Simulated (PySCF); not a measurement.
**BrCl (bromine chloride): M06-2X/def2-TZVPPD**

Aim: the vertical electron affinity of BrCl (bromine chloride) at M06-2X/def2-TZVPPD, from 2 runs. The job is set up through a Python script.

The calculation is run with PySCF 2.14.0.

1 further run of the same task is left out (set aside as unsound or not needed).

**What was measured.**

From NIST CCCBDB, for the gas: dipole moment 0.52 D.

How close the calculation comes is told below.

## Step 1: The structure to begin with

BrCl: 2 atoms, total charge 0, spin state singlet. SMILES: `ClBr`. Geometry: the measured bond length.

Bond lengths: Cl1–Br2 2.136 Å.

## Step 2: A single-point energy at M06-2X/def2-TZVPPD

Contents of start.xyz:

```xyz
2

Cl     0.000000     0.000000     0.000000
Br     0.000000     0.000000     2.136065
```

Contents of run.py:

```python
# bromine chloride
from pyscf import gto, dft

system = gto.M(
    atom='start.xyz',
    verbose=3,
    basis='def2-tzvppd',
    max_memory=1860,
    spin=0,
)

mf = dft.RKS(system, xc='m06-2x')
mf.grids.level = 5
mf.conv_tol = 1e-10
mf.kernel()
if not mf.converged:
    mf = mf.newton().run(mf.mo_coeff, mf.mo_occ)

e_tot = mf.e_tot
print('E = %.10f Eh' % e_tot)
```

On the command line:

```console
$ OMP_NUM_THREADS=1 python run.py
```

Output:

```text
converged SCF energy = -3034.36917695306
E = -3034.3691769531 Eh
```

Run time: 17 s. Hardware: 1 thread of Arm Neoverse V1, shared host; peak memory 0.58 GiB.

## Step 3: The doublet anion

Contents of job.py:

```python
from pyscf import gto, dft

mol = gto.Mole()
mol.atom = '''
Cl     0.000000     0.000000     0.000000
Br     0.000000     0.000000     2.136065
'''
mol.charge = -1
mol.basis = 'def2-tzvppd'
mol.spin = 1
mol.max_memory = 1860
mol.verbose = 3
mol.build()

mf = dft.UKS(mol, xc='m06-2x')
mf.grids.level = 5
mf.conv_tol = 1e-10
mf.kernel()
if not mf.converged:
    mf = mf.newton().run(mf.mo_coeff, mf.mo_occ)

e_tot = mf.e_tot
print('Final energy', e_tot)
```

On the command line:

```console
$ OMP_NUM_THREADS=1 python job.py
```

Output:

```text
WARN: HOMO -0.157805750724748 >= LUMO -0.157805750724755

converged SCF energy = -3034.41057813803  <S^2> = 0.75294933  2S+1 = 2.0029472
Final energy -3034.4105781380276
```

Run time: 42 s. Hardware: 1 thread of Arm Neoverse V1, shared host; peak memory 0.59 GiB.

## Step 4: What came out

At M06-2X/def2-TZVPPD:

```
                                         quantity           value
                       singlet BrCl: total energy  -3034.36918 Eh
                      singlet BrCl: dipole moment          0.44 D
                        singlet BrCl: HOMO energy        -9.65 eV
                        singlet BrCl: LUMO energy        -2.37 eV
                      singlet BrCl: HOMO–LUMO gap         7.28 eV
                      doublet anion: total energy  -3034.41058 Eh
doublet anion: HOMO energy (highest over α and β)         0.04 eV
 doublet anion: LUMO energy (lowest over α and β)         3.48 eV
                              doublet anion: ⟨S²⟩           0.753
vertical electron affinity (to the doublet anion)        1.127 eV
```

**Reading.** At fixed nuclei the extra electron is bound by 1.13 eV (26 kcal/mol). At M06-2X/def2-TZVPPD: Experiment gives 0.52 D for the dipole moment (NIST CCCBDB), so the computed value is 0.08 D (16 %) too low. The HOMO (doublet anion) lies at positive energy, 0.04 eV; only total energies tell whether the electron is bound.
